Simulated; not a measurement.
# C3H8Ge: a short trajectory

Aim: follow C3H8Ge for 20 steps with a Nosé-Hoover thermostat (700 K) and see how far bonds stretch and how energy moves between motion and potential.

Program: an electronic-structure code, Gaussian basis. Level of theory: r2SCAN/6-31G* with D3(BJ) with three-body dispersion. These are calculated values, not measurements.

## (1) The relaxed structure

The geometry comes from an earlier relaxation with PBE0-D4 in a triple-zeta def2 set; it is a stationary point, not always the lowest conformer.

SMILES `C/C=[CH]/[GeH3]`, 12 atoms, charge 0, spin multiplicity 1.

Atoms are counted from 1 here; the program's logs count them from 0.

Bond lengths: C1–C2 1.490 Å, C1–H5 1.095 Å, C1–H6 1.095 Å, C1–H7 1.091 Å, C2–C3 1.330 Å, C2–H8 1.090 Å, C3–Ge4 1.933 Å, C3–H9 1.089 Å, Ge4–H10 1.540 Å, Ge4–H11 1.539 Å, Ge4–H12 1.540 Å. Angles: C2–C1–H5 110.8°, C2–C1–H6 110.8°, C2–C1–H7 111.6°, H5–C1–H6 106.5°, H5–C1–H7 108.5°, H6–C1–H7 108.5°, C1–C2–C3 125.4°, C1–C2–H8 115.5°, C3–C2–H8 119.1°, C2–C3–Ge4 123.1°, C2–C3–H9 118.5°, Ge4–C3–H9 118.4°, C3–Ge4–H10 111.0°, C3–Ge4–H11 108.7°, C3–Ge4–H12 111.0°, H10–Ge4–H11 109.3°, H10–Ge4–H12 107.7°, H11–Ge4–H12 109.3°.

Coordinates:

```xyz
12

C    -1.8247    0.7487    0.7536
C    -0.5088    0.5473    0.0835
C     0.2051   -0.5749    0.1098
Ge    1.9074   -0.7632   -0.7858
H    -2.5956    1.0174    0.0243
H    -1.7737    1.5739    1.4712
H    -2.1474   -0.1497    1.2825
H    -0.1245    1.4073   -0.4655
H    -0.1877   -1.4282    0.6612
H     3.0244   -1.1023    0.2189
H     2.2435    0.5630   -1.4897
H     1.8590   -1.8945   -1.8299
```

## (2) Dynamics

in.yaml

```yaml
crystal:
  periodic: [false, false, false]
  atoms:
    - {symbol: C, position_ang: [-1.824700, 0.748698, 0.753645]}
    - {symbol: C, position_ang: [-0.508755, 0.547309, 0.083525]}
    - {symbol: C, position_ang: [0.205129, -0.574879, 0.109752]}
    - {symbol: Ge, position_ang: [1.907381, -0.763236, -0.785816]}
    - {symbol: H, position_ang: [-2.595620, 1.017375, 0.024302]}
    - {symbol: H, position_ang: [-1.773685, 1.573923, 1.471167]}
    - {symbol: H, position_ang: [-2.147354, -0.149723, 1.282512]}
    - {symbol: H, position_ang: [-0.124477, 1.407272, -0.465541]}
    - {symbol: H, position_ang: [-0.187656, -1.428163, 0.661214]}
    - {symbol: H, position_ang: [3.024376, -1.102310, 0.218939]}
    - {symbol: H, position_ang: [2.243495, 0.562967, -1.489748]}
    - {symbol: H, position_ang: [1.858967, -1.894532, -1.829851]}
basis:
  gaussian: {orbitals: "6-31G*"}
hamiltonian: {xc: {name: r2SCAN}, dispersion: d3bjatm}
md: {timestep: 0.5 fs, n_steps: 20, ensemble: nvt_nose_hoover, temperature: 700, initial_velocities: maxwell_boltzmann, seed: 216}
```

On the command line:

```console
$ dft run in.yaml --threads 4 --pin off --events-out ev --progress --plain --max-ram 10444MiB
```

The program printed:

```text
Functional definition: r2SCAN
  name "r2SCAN"
  cite "Furness, Kaplan, Ning, Perdew & Sun, J. Phys. Chem. Lett. 11, 8208 (2020) doi:10.1021/acs.jpclett.0c02405"
  cite "Furness, Kaplan, Ning, Perdew & Sun, J. Phys. Chem. Lett. 11, 9248 (2020) doi:10.1021/acs.jpclett.0c03077"
  parent r2scan
  parameter k0 = 0.174
  parameter k1 = 0.065
  parameter a1 = 4.9479
  exchange = r2scan_x(k0 = k0, k1 = k1, a1 = a1)
  correlation = r2scan_c
1216 factors; their error is unknown
mean field evaluation 1: about -59742.1223 eV, gradient 5.2e1 eV
mean field evaluation 2: about -59736.4727 eV, gradient 6.9e1 eV
mean field evaluation 4: about -59748.5832 eV, gradient 2.9e0 eV
mean field evaluation 8: about -59748.6104 eV, gradient 1.2e-1 eV
mean field evaluation 16: about -59748.5462 eV, gradient 1.2e-4 eV
mean field -59748.54617364 eV, -2195.7185728620 hartree, gradient 1.6e-5 eV, S^2 0.000000; 0 other end points of the search recorded, 0 dependent functions left out
the calculation of the forces begins
reference -59748.54618516 eV, -2195.7185732856 hartree; 29, 29 occupied and 67, 67 virtual orbitals, 1216 factors
md step     0: t =     0.00 fs  T =   700.0 K  F+E_penalty+E_count = -59748.61071080 eV  E_kin = 0.904820 eV  conserved = -59747.70589081 eV  (28 SCF iters)
these checks for a lower state are left out or cut short: starts, cluster_reference, orbital_swaps, neighbouring_geometries, increment
1216 factors; their error is unknown
mean field -59748.52828286 eV, -2195.7179153880 hartree, gradient 8.4e-6 eV, S^2 0.000000; 0 other end points of the search recorded, 0 dependent functions left out
the calculation of the forces begins
reference -59748.52829435 eV, -2195.7179158105 hartree; 29, 29 occupied and 67, 67 virtual orbitals, 1216 factors
md step     1: t =     0.50 fs  T =   686.6 K  F+E_penalty+E_count = -59748.59283674 eV  E_kin = 0.887537 eV  conserved = -59747.70529959 eV  (30 SCF iters)
these checks for a lower state are left out or cut short: starts, cluster_reference, orbital_swaps, neighbouring_geometries, increment
1216 factors; their error is unknown
mean field evaluation 32: about -59748.4770 eV, gradient 7.9e-6 eV
mean field -59748.47699326 eV, -2195.7160305300 hartree, gradient 8.4e-6 eV, S^2 0.000000; 0 other end points of the search recorded, 0 dependent functions left out
the calculation of the forces begins
reference -59748.47700473 eV, -2195.7160309515 hartree; 29, 29 occupied and 67, 67 virtual orbitals, 1216 factors
md step     2: t =     1.00 fs  T =   647.5 K  F+E_penalty+E_count = -59748.54157198 eV  E_kin = 0.836986 eV  conserved = -59747.70458761 eV  (31 SCF iters)
these checks for a lower state are left out or cut short: starts, cluster_reference, orbital_swaps, neighbouring_geometries, increment
1216 factors; their error is unknown
mean field -59748.40222442 eV, -2195.7132828260 hartree, gradient 8.4e-6 eV, S^2 0.000000; 0 other end points of the search recorded, 0 dependent functions left out
the calculation of the forces begins
reference -59748.40223587 eV, -2195.7132832467 hartree; 29, 29 occupied and 67, 67 virtual orbitals, 1216 factors
md step     3: t =     1.50 fs  T =   590.2 K  F+E_penalty+E_count = -59748.46684319 eV  E_kin = 0.762954 eV  conserved = -59747.70389444 eV  (30 SCF iters)
these checks for a lower state are left out or cut short: starts, cluster_reference, orbital_swaps, neighbouring_geometries, increment
1216 factors; their error is unknown
mean field -59748.31406252 eV, -2195.7100429359 hartree, gradient 8.4e-6 eV, S^2 0.000000; 0 other end points of the search recorded, 0 dependent functions left out
the calculation of the forces begins
reference -59748.31407395 eV, -2195.7100433559 hartree; 29, 29 occupied and 67, 67 virtual orbitals, 1216 factors
md step     4: t =     2.00 fs  T =   522.6 K  F+E_penalty+E_count = -59748.37874454 eV  E_kin = 0.675458 eV  conserved = -59747.70330147 eV  (30 SCF iters)
these checks for a lower state are left out or cut short: starts, cluster_reference, orbital_swaps, neighbouring_geometries, increment
1216 factors; their error is unknown
mean field -59748.22138637 eV, -2195.7066371501 hartree, gradient 8.4e-6 eV, S^2 0.000000; 0 other end points of the search recorded, 0 dependent functions left out
the calculation of the forces begins
reference -59748.22139778 eV, -2195.7066375694 hartree; 29, 29 occupied and 67, 67 virtual orbitals, 1216 factors
md step     5: t =     2.50 fs  T =   451.3 K  F+E_penalty+E_count = -59748.28616107 eV  E_kin = 0.583351 eV  conserved = -59747.70284086 eV  (31 SCF iters)
these checks for a lower state are left out or cut short: starts, cluster_reference, orbital_swaps, neighbouring_geometries, increment
1216 factors; their error is unknown
mean field -59748.13126842 eV, -2195.7033253764 hartree, gradient 8.5e-6 eV, S^2 0.000000; 0 other end points of the search recorded, 0 dependent functions left out
the calculation of the forces begins
reference -59748.13127981 eV, -2195.7033257952 hartree; 29, 29 occupied and 67, 67 virtual orbitals, 1216 factors
md step     6: t =     3.00 fs  T =   382.0 K  F+E_penalty+E_count = -59748.19616472 eV  E_kin = 0.493714 eV  conserved = -59747.70250436 eV  (30 SCF iters)
these checks for a lower state are left out or cut short: starts, cluster_reference, orbital_swaps, neighbouring_geometries, increment
1216 factors; their error is unknown
mean field evaluation 64: about -59748.0488 eV, gradient 3.6e-1 eV
mean field -59748.04900613 eV, -2195.7003022932 hartree, gradient 8.6e-6 eV, S^2 0.000000; 0 other end points of the search recorded, 0 dependent functions left out
the calculation of the forces begins
reference -59748.04901752 eV, -2195.7003027115 hartree; 29, 29 occupied and 67, 67 virtual orbitals, 1216 factors
md step     7: t =     3.50 fs  T =   318.6 K  F+E_penalty+E_count = -59748.11404131 eV  E_kin = 0.411865 eV  conserved = -59747.70226012 eV  (31 SCF iters)
these checks for a lower state are left out or cut short: starts, cluster_reference, orbital_swaps, neighbouring_geometries, increment
1216 factors; their error is unknown
mean field -59747.97853017 eV, -2195.6977123493 hartree, gradient 8.6e-6 eV, S^2 0.000000; 0 other end points of the search recorded, 0 dependent functions left out
the calculation of the forces begins
reference -59747.97854154 eV, -2195.6977127672 hartree; 29, 29 occupied and 67, 67 virtual orbitals, 1216 factors
md step     8: t =     4.00 fs  T =   264.4 K  F+E_penalty+E_count = -59748.04369934 eV  E_kin = 0.341745 eV  conserved = -59747.70207339 eV  (32 SCF iters)
these checks for a lower state are left out or cut short: starts, cluster_reference, orbital_swaps, neighbouring_geometries, increment
1216 factors; their error is unknown
mean field -59747.92288195 eV, -2195.6956673149 hartree, gradient 8.7e-6 eV, S^2 0.000000; 0 other end points of the search recorded, 0 dependent functions left out
the calculation of the forces begins
reference -59747.92289331 eV, -2195.6956677324 hartree; 29, 29 occupied and 67, 67 virtual orbitals, 1216 factors
md step     9: t =     4.50 fs  T =   221.6 K  F+E_penalty+E_count = -59747.98815491 eV  E_kin = 0.286391 eV  conserved = -59747.70192145 eV  (32 SCF iters)
these checks for a lower state are left out or cut short: starts, cluster_reference, orbital_swaps, neighbouring_geometries, increment
1216 factors; their error is unknown
mean field -59747.88452111 eV, -2195.6942575802 hartree, gradient 8.8e-6 eV, S^2 0.000000; 0 other end points of the search recorded, 0 dependent functions left out
the calculation of the forces begins
reference -59747.88453246 eV, -2195.6942579974 hartree; 29, 29 occupied and 67, 67 virtual orbitals, 1216 factors
md step    10: t =     5.00 fs  T =   192.1 K  F+E_penalty+E_count = -59747.94984869 eV  E_kin = 0.248247 eV  conserved = -59747.70180151 eV  (32 SCF iters)
these checks for a lower state are left out or cut short: starts, cluster_reference, orbital_swaps, neighbouring_geometries, increment
1216 factors; their error is unknown
mean field evaluation 96: about -59747.8654 eV, gradient 8.9e-6 eV
mean field -59747.86535553 eV, -2195.6935532579 hartree, gradient 8.9e-6 eV, S^2 0.000000; 0 other end points of the search recorded, 0 dependent functions left out
the calculation of the forces begins
reference -59747.86536687 eV, -2195.6935536748 hartree; 29, 29 occupied and 67, 67 virtual orbitals, 1216 factors
md step    11: t =     5.50 fs  T =   177.3 K  F+E_penalty+E_count = -59747.93068259 eV  E_kin = 0.229202 eV  conserved = -59747.70172729 eV  (31 SCF iters)
these checks for a lower state are left out or cut short: starts, cluster_reference, orbital_swaps, neighbouring_geometries, increment
1216 factors; their error is unknown
mean field -59747.86653127 eV, -2195.6935964658 hartree, gradient 9.0e-6 eV, S^2 0.000000; 0 other end points of the search recorded, 0 dependent functions left out
the calculation of the forces begins
reference -59747.86654261 eV, -2195.6935968824 hartree; 29, 29 occupied and 67, 67 virtual orbitals, 1216 factors
md step    12: t =     6.00 fs  T =   178.2 K  F+E_penalty+E_count = -59747.93181170 eV  E_kin = 0.230390 eV  conserved = -59747.70172112 eV  (31 SCF iters)
these checks for a lower state are left out or cut short: starts, cluster_reference, orbital_swaps, neighbouring_geometries, increment
1216 factors; their error is unknown
mean field -59747.88809637 eV, -2195.6943889684 hartree, gradient 9.0e-6 eV, S^2 0.000000; 0 other end points of the search recorded, 0 dependent functions left out
the calculation of the forces begins
reference -59747.88810770 eV, -2195.6943893849 hartree; 29, 29 occupied and 67, 67 virtual orbitals, 1216 factors
md step    13: t =     6.50 fs  T =   194.8 K  F+E_penalty+E_count = -59747.95330502 eV  E_kin = 0.251863 eV  conserved = -59747.70180708 eV  (32 SCF iters)
these checks for a lower state are left out or cut short: starts, cluster_reference, orbital_swaps, neighbouring_geometries, increment
1216 factors; their error is unknown
mean field -59747.92865213 eV, -2195.6958793651 hartree, gradient 9.1e-6 eV, S^2 0.000000; 0 other end points of the search recorded, 0 dependent functions left out
the calculation of the forces begins
reference -59747.92866346 eV, -2195.6958797816 hartree; 29, 29 occupied and 67, 67 virtual orbitals, 1216 factors
md step    14: t =     7.00 fs  T =   226.1 K  F+E_penalty+E_count = -59747.99378948 eV  E_kin = 0.292232 eV  conserved = -59747.70200527 eV  (31 SCF iters)
these checks for a lower state are left out or cut short: starts, cluster_reference, orbital_swaps, neighbouring_geometries, increment
1216 factors; their error is unknown
mean field -59747.98507304 eV, -2195.6979527952 hartree, gradient 9.2e-6 eV, S^2 0.000000; 0 other end points of the search recorded, 0 dependent functions left out
the calculation of the forces begins
reference -59747.98508437 eV, -2195.6979532118 hartree; 29, 29 occupied and 67, 67 virtual orbitals, 1216 factors
md step    15: t =     7.50 fs  T =   269.5 K  F+E_penalty+E_count = -59748.05016047 eV  E_kin = 0.348387 eV  conserved = -59747.70232994 eV  (32 SCF iters)
these checks for a lower state are left out or cut short: starts, cluster_reference, orbital_swaps, neighbouring_geometries, increment
1216 factors; their error is unknown
mean field evaluation 128: about -59748.0523 eV, gradient 1.8e-4 eV
mean field -59748.05233614 eV, -2195.7004246688 hartree, gradient 9.2e-6 eV, S^2 0.000000; 0 other end points of the search recorded, 0 dependent functions left out
the calculation of the forces begins
reference -59748.05234748 eV, -2195.7004250856 hartree; 29, 29 occupied and 67, 67 virtual orbitals, 1216 factors
md step    16: t =     8.00 fs  T =   321.3 K  F+E_penalty+E_count = -59748.11740490 eV  E_kin = 0.415318 eV  conserved = -59747.70278484 eV  (30 SCF iters)
these checks for a lower state are left out or cut short: starts, cluster_reference, orbital_swaps, neighbouring_geometries, increment
1216 factors; their error is unknown
mean field -59748.12351300 eV, -2195.7030403701 hartree, gradient 9.2e-6 eV, S^2 0.000000; 0 other end points of the search recorded, 0 dependent functions left out
the calculation of the forces begins
reference -59748.12352435 eV, -2195.7030407873 hartree; 29, 29 occupied and 67, 67 virtual orbitals, 1216 factors
md step    17: t =     8.50 fs  T =   376.1 K  F+E_penalty+E_count = -59748.18859338 eV  E_kin = 0.486109 eV  conserved = -59747.70336169 eV  (30 SCF iters)
these checks for a lower state are left out or cut short: starts, cluster_reference, orbital_swaps, neighbouring_geometries, increment
1216 factors; their error is unknown
mean field -59748.18998977 eV, -2195.7054833464 hartree, gradient 9.3e-6 eV, S^2 0.000000; 0 other end points of the search recorded, 0 dependent functions left out
the calculation of the forces begins
reference -59748.19000114 eV, -2195.7054837642 hartree; 29, 29 occupied and 67, 67 virtual orbitals, 1216 factors
1216 factors; their error is unknown
mean field evaluation 160: about -59748.1897 eV, gradient 3.7e-1 eV
mean field -59748.18998977 eV, -2195.7054833464 hartree, gradient 9.3e-6 eV, S^2 0.000000; 1 other end points of the search recorded, 0 dependent functions left out
the calculation of the forces begins
reference -59748.19000114 eV, -2195.7054837642 hartree; 29, 29 occupied and 67, 67 virtual orbitals, 1216 factors
md step    18: t =     9.00 fs  T =   427.2 K  F+E_penalty+E_count = -59748.25510499 eV  E_kin = 0.552173 eV  conserved = -59747.70402784 eV  (48 SCF iters)
these checks for a lower state are left out or cut short: starts, cluster_reference, orbital_swaps, neighbouring_geometries, increment
1216 factors; their error is unknown
mean field -59748.24206722 eV, -2195.7073971572 hartree, gradient 9.3e-6 eV, S^2 0.000000; 0 other end points of the search recorded, 0 dependent functions left out
the calculation of the forces begins
reference -59748.24207861 eV, -2195.7073975759 hartree; 29, 29 occupied and 67, 67 virtual orbitals, 1216 factors
md step    19: t =     9.50 fs  T =   467.2 K  F+E_penalty+E_count = -59748.30723190 eV  E_kin = 0.603867 eV  conserved = -59747.70471504 eV  (31 SCF iters)
these checks for a lower state are left out or cut short: starts, cluster_reference, orbital_swaps, neighbouring_geometries, increment
1216 factors; their error is unknown
mean field -59748.27013541 eV, -2195.7084286441 hartree, gradient 9.4e-6 eV, S^2 0.000000; 0 other end points of the search recorded, 0 dependent functions left out
the calculation of the forces begins
reference -59748.27014683 eV, -2195.7084290638 hartree; 29, 29 occupied and 67, 67 virtual orbitals, 1216 factors
1216 factors; their error is unknown
mean field evaluation 192: about -59736.6199 eV, gradient 6.7e1 eV
mean field -59748.27013541 eV, -2195.7084286441 hartree, gradient 9.4e-6 eV, S^2 0.000000; 1 other end points of the search recorded, 0 dependent functions left out
the calculation of the forces begins
reference -59748.27014683 eV, -2195.7084290638 hartree; 29, 29 occupied and 67, 67 virtual orbitals, 1216 factors
md step    20: t =    10.00 fs  T =   488.7 K  F+E_penalty+E_count = -59748.33535643 eV  E_kin = 0.631689 eV  conserved = -59747.70530040 eV  (47 SCF iters)
Total energy: -59748.33536785 eV, -2195.7108258924 hartree
Atom 0 at    -1.803318     0.735025     0.726315 Å, force     1.341375     0.495254     0.110239 eV/Å
Atom 1 at    -0.447235     0.541971     0.057589 Å, force    -0.783123    -0.478711    -0.349752 eV/Å
Atom 2 at     0.240155    -0.611717     0.124186 Å, force    -1.156572     0.168771    -0.015299 eV/Å
Atom 3 at     1.888716    -0.755120    -0.777341 Å, force     0.494128    -0.080476    -0.187853 eV/Å
Atom 4 at    -2.569124     1.150031     0.071275 Å, force    -0.154272    -0.122842    -0.198995 eV/Å
Atom 5 at    -1.613707     1.482900     1.500147 Å, force    -0.283944     0.339510     0.245176 eV/Å
Atom 6 at    -2.133304    -0.155164     1.262168 Å, force    -0.152809    -0.249182    -0.246990 eV/Å
Atom 7 at    -0.052508     1.346779    -0.576499 Å, force    -0.118859     0.203749     0.478321 eV/Å
Atom 8 at    -0.327628    -1.427623     0.556294 Å, force     0.338192    -0.417863     0.459137 eV/Å
Atom 9 at     3.065650    -1.069542     0.163066 Å, force     0.112823     0.290136     0.080391 eV/Å
Atom 10 at     1.888684     0.630574    -1.451876 Å, force     0.541289    -0.054832    -0.110755 eV/Å
Atom 11 at     1.979675    -1.890467    -1.799544 Å, force    -0.178228    -0.093512    -0.263621 eV/Å
Dipole moment:    -0.230981     0.089438     0.077124 e Å
```

It took 45 s on 4 threads of Arm Neoverse V1, shared host.

## (3) The trajectory

Step by step, with energies from the first frame:

```
time (fs)  T (K)  potential (meV)  conserved (meV)  Ge4–H10 (Å)
      0.0    700              0.0             0.00        1.540
      0.5    687             17.9             0.59        1.583
      1.0    648             69.1             1.30        1.624
      1.5    590            143.9             2.00        1.662
      2.0    523            232.0             2.59        1.696
      2.5    451            324.5             3.05        1.727
      3.0    382            414.5             3.39        1.752
      3.5    319            496.7             3.63        1.772
      4.0    264            567.0             3.82        1.786
      4.5    222            622.6             3.97        1.795
      5.0    192            660.9             4.09        1.798
      5.5    177            680.0             4.16        1.795
      6.0    178            678.9             4.17        1.786
      6.5    195            657.4             4.08        1.771
      7.0    226            616.9             3.89        1.751
      7.5    270            560.6             3.56        1.725
      8.0    321            493.3             3.11        1.695
      8.5    376            422.1             2.53        1.660
      9.0    427            355.6             1.86        1.622
      9.5    467            303.5             1.18        1.581
     10.0    489            275.4             0.59        1.539
```

Positions (Å) and forces (eV/Å) at 10.0 fs:

```xyz
12

C    -1.803    0.735    0.726    1.341    0.495    0.110
C    -0.447    0.542    0.058   -0.783   -0.479   -0.350
C     0.240   -0.612    0.124   -1.157    0.169   -0.015
Ge    1.889   -0.755   -0.777    0.494   -0.080   -0.188
H    -2.569    1.150    0.071   -0.154   -0.123   -0.199
H    -1.614    1.483    1.500   -0.284    0.340    0.245
H    -2.133   -0.155    1.262   -0.153   -0.249   -0.247
H    -0.053    1.347   -0.576   -0.119    0.204    0.478
H    -0.328   -1.428    0.556    0.338   -0.418    0.459
H     3.066   -1.070    0.163    0.113    0.290    0.080
H     1.889    0.631   -1.452    0.541   -0.055   -0.111
H     1.980   -1.890   -1.800   -0.178   -0.094   -0.264
```

## (4) Outcome

| quantity | value |
| --- | --- |
| length | 20 steps of 0.5 fs |
| temperature, first and last frame | 700, 489 K |
| temperature, second half | mean 302 K, from 177 to 489 K |
| swing of the potential | 680 meV |
| largest change of the conserved energy | 4.17 meV |
| range of Ge4–H10 | 1.539 to 1.798 Å |

What this shows: The temperature starts at 700 K and ranges from 177 to 700 K; in so small a system it swings widely. The conserved energy moves by 4.17 meV, 0.6 % of the potential's swing, so the step is short enough for this stretch. Ge4–H10 swings most, by 0.26 Å; no bond breaks. A run of 10 fs gives no averages.
